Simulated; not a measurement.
# The cluster Ge2H4: trial inputs and their diagnosis

Aim: try 2 inputs for the cluster Ge2H4 as typed, read how each ends, and find what has to change.

Method: the settings change from run to run; program: unnamed code, Gaussian basis.

1 further run of the same task is left out (set aside as unsound or not needed). Runs told in other sessions of the task aren't counted.

## 1. The molecule

An earlier r2SCAN-D4 in a triple-zeta def2 set relaxation fixed the geometry.

6 atoms, charge 0, spin multiplicity 1.

Atoms are counted from 1 here; the program's logs count them from 0.

Bond lengths: Ge1–Ge2 2.375 Å, Ge1–H5 1.591 Å, Ge2–H3 1.709 Å, Ge2–H4 1.544 Å, Ge2–H6 1.544 Å. Angles: Ge2–Ge1–H5 86.0°, Ge1–Ge2–H3 51.7°, Ge1–Ge2–H4 128.0°, Ge1–Ge2–H6 121.5°, H3–Ge2–H4 104.2°, H3–Ge2–H6 100.6°, H4–Ge2–H6 106.8°.

Geometry (Å):

```mol
Ge2H4
  3D, bonds by distance, orders not assigned

  6  5  0  0  0  0  0  0  0  0999 V2000
    0.9871   -0.1598   -1.4558 Ge  0  0
   -0.5292    0.5077    0.2464 Ge  0  0
    1.0200   -0.1921    0.4219 H   0  0
   -1.4497   -0.3879    1.1040 H   0  0
    0.3084   -1.5944   -1.3425 H   0  0
   -0.3366    1.8265    1.0260 H   0  0
  1  2  8  0
  1  5  8  0
  2  3  8  0
  2  4  8  0
  2  6  8  0
M  END
```

## 2. Try 1

in.yaml reads:

```yaml
crystal:
  periodic: [false, false, false]
  atoms:
    - {symbol: Ge, position_ang: [1.076565, -0.320324, -1.736202]}
    - {symbol: Ge, position_ang: [-0.456234, 0.603940, 0.249284]}
    - {symbol: H, position_ang: [0.999303, -0.359570, 0.267474]}
    - {symbol: H, position_ang: [-1.509547, -0.372791, 1.015939]}
    - {symbol: H, position_ang: [0.257510, -1.630662, -1.290594]}
    - {symbol: H, position_ang: [-0.301270, 1.739846, 1.041300]}
basis:
  gaussian: {orbitals: def2-SVP}
hamiltonian: {xc: {name: wB97}}
relax: {f_tol: 0.001, max_steps: 2}
```

Run with:

```console
$ dft run in.yaml --threads 4 --pin off --events-out ev --progress --plain --max-ram 3916MiB
```

What it wrote:

```text
Functional definition: wB97
  name "wB97"
  cite "Chai & Head-Gordon, J. Chem. Phys. 128, 084106 (2008) doi:10.1063/1.2834918"
  cite "Becke, J. Chem. Phys. 107, 8554 (1997) doi:10.1063/1.475007"
  parameter omega = 0.4/bohr
  parameter cx1 = 1.13116
  parameter cx2 = -2.74915
  parameter cx3 = 12.0900
  parameter cx4 = -5.71642
  parameter css1 = -2.55352
  parameter css2 = 11.8926
  parameter css3 = -26.9452
  parameter css4 = 17.0927
  parameter cos1 = 3.99051
  parameter cos2 = -17.0066
  parameter cos3 = 1.07292
  parameter cos4 = 8.88211
  # The coefficients of nought are those of the uniform gas.
  exchange = spin_sum(e_x_unif_sr(omega)*poly(b97_u_x, 1, cx1, cx2, cx3, cx4)) + exact_x_lr(omega)
  correlation = spin_sum(e_c_pw_same_spin*poly(b97_u_same, 1, css1, css2, css3, css4))
      + integral(e_c_pw_opposite_spin*poly(b97_u_opposite, 1, cos1, cos2, cos3, cos4))
934 factors; their error is unknown
328 factors; integrals over basis functions are off by at most 8.3e-7 eV
mean field evaluation 1: about -113092.6755 eV, gradient 1.9e1 eV
mean field evaluation 2: about -113093.0769 eV, gradient 1.5e1 eV
mean field evaluation 4: about -113093.2868 eV, gradient 4.0e-1 eV
mean field evaluation 8: about -113093.2203 eV, gradient 9.4e-2 eV
mean field evaluation 16: about -113093.2204 eV, gradient 3.8e-5 eV
mean field -113093.22040823 eV, -4156.0991926644 hartree, gradient 3.7e-5 eV, S^2 0.000000; 0 other end points of the search recorded, 0 dependent functions left out
the calculation of the forces begins
reference -113093.22039982 eV, -4156.0991923553 hartree; 34, 34 occupied and 50, 50 virtual orbitals, 934 factors
relax step   1: F+E_penalty+E_count = -113093.22040823 eV  Δ(F+E_penalty+E_count) = +0.000e0 eV  max|allowed force component| = 4.523e0 eV/Å  Δτ_max = 0.0000 Å  (30 SCF iters, accepted)
these checks for a lower state are left out or cut short: starts, cluster_reference, orbital_swaps, neighbouring_geometries, increment
934 factors; their error is unknown
328 factors; integrals over basis functions are off by at most 7.3e-7 eV
mean field -113093.97808824 eV, -4156.1270368913 hartree, gradient 1.5e-5 eV, S^2 0.000000; 0 other end points of the search recorded, 0 dependent functions left out
the calculation of the forces begins
reference -113093.97807992 eV, -4156.1270365854 hartree; 34, 34 occupied and 50, 50 virtual orbitals, 934 factors
relax step   2: F+E_penalty+E_count = -113093.97808824 eV  Δ(F+E_penalty+E_count) = -7.577e-1 eV  max|allowed force component| = 1.151e0 eV/Å  Δτ_max = 0.1991 Å  (38 SCF iters, accepted)
Error: geometry relaxation did not converge after 2 steps: max|allowed force component| = 1.15e0 eV/Å (threshold 1.0e-3). Raise `relax.max_steps` over both its present limit and 2, loosen `relax.f_tol`, or start from a geometry closer to equilibrium. Where this run's directory can be resumed (`checkpoint.write`), a resume goes on for up to `relax.max_steps` more
```

It took 4.3 s on 4 threads of Arm Neoverse V1, shared host.

**Diagnosis.** It stopped unconverged. The relaxation is allowed too few steps for its threshold. The start was also shaken off the relaxed geometry, so there is far to go. Fix: raise relax.max_steps.

## 3. Try 2

in.yaml reads:

```yaml
crystal:
  periodic: [false, false, false]
  atoms:
    - {symbol: Ge, position_ang: [1.024982, -0.213449, -1.421534]}
    - {symbol: Ge, position_ang: [-0.489888, 0.483021, 0.263894]}
    - {symbol: H, position_ang: [1.004377, -0.165741, 0.433231]}
    - {symbol: H, position_ang: [-1.490256, -0.426293, 1.103977]}
    - {symbol: H, position_ang: [0.319955, -1.542338, -1.346429]}
    - {symbol: H, position_ang: [-0.387639, 1.844548, 1.033086]}
basis:
  gaussian: {orbitals: aug-cc-pVDZ, fitting: {mean_field: def2-universal-jkfit}}
hamiltonian: {xc: {name: HF}}
correlation: {active_space: {window: {electrons: 6, orbitals: 2}}}
scf: {omitted_lower_state_checks: [starts]}
output: {forces: true}
```

The command is unchanged.

What it wrote:

```text
Functional definition: HF
  name "HF"
  cite "Fock, Z. Phys. 61, 126 (1930) doi:10.1007/BF01340294"
  parent pbe
  exchange = exact_x
  correlation = 0
these checks for a lower state are left out or cut short: starts
604 factors; integrals over basis functions are off by at most 3.8e-1 eV
mean field evaluation 1: about -113006.2559 eV, gradient 1.1e1 eV
mean field evaluation 2: about -113006.9854 eV, gradient 3.3e0 eV
mean field evaluation 4: about -113007.0854 eV, gradient 2.3e-1 eV
mean field -113007.08621870 eV, -4152.9338195828 hartree, gradient 1.4e-6 eV, S^2 0.000000; 0 other end points of the search recorded, 0 dependent functions left out
reference -113007.08621870 eV, -4152.9338195828 hartree; 34, 34 occupied and 74, 74 virtual orbitals, 604 factors
Error: 6 electrons in 2 orbitals form no window around the highest filled level of the reference
```

It took 0.4 s on 4 threads of Arm Neoverse V1, shared host.

What is wrong: It ended in an error. The active space doesn't fit the electrons. Its coordinates are also moved off the relaxed structure (shortest distance 1.51 Å, against 1.54 Å), and have to be restored too. Fix: choose a window whose electrons and orbitals fit the reference.

## 4. Summary

| try | level | ended | cause | time |
| --- | --- | --- | --- | --- |
| 1 | wB97/def2-SVP | not converged | the relaxation is allowed too few steps for its threshold | 4.3 s |
| 2 | HF/aug-cc-pVDZ | stopped by an error | the active space doesn't fit the electrons | 0.4 s |

1 not converged, 1 stopped by an error.
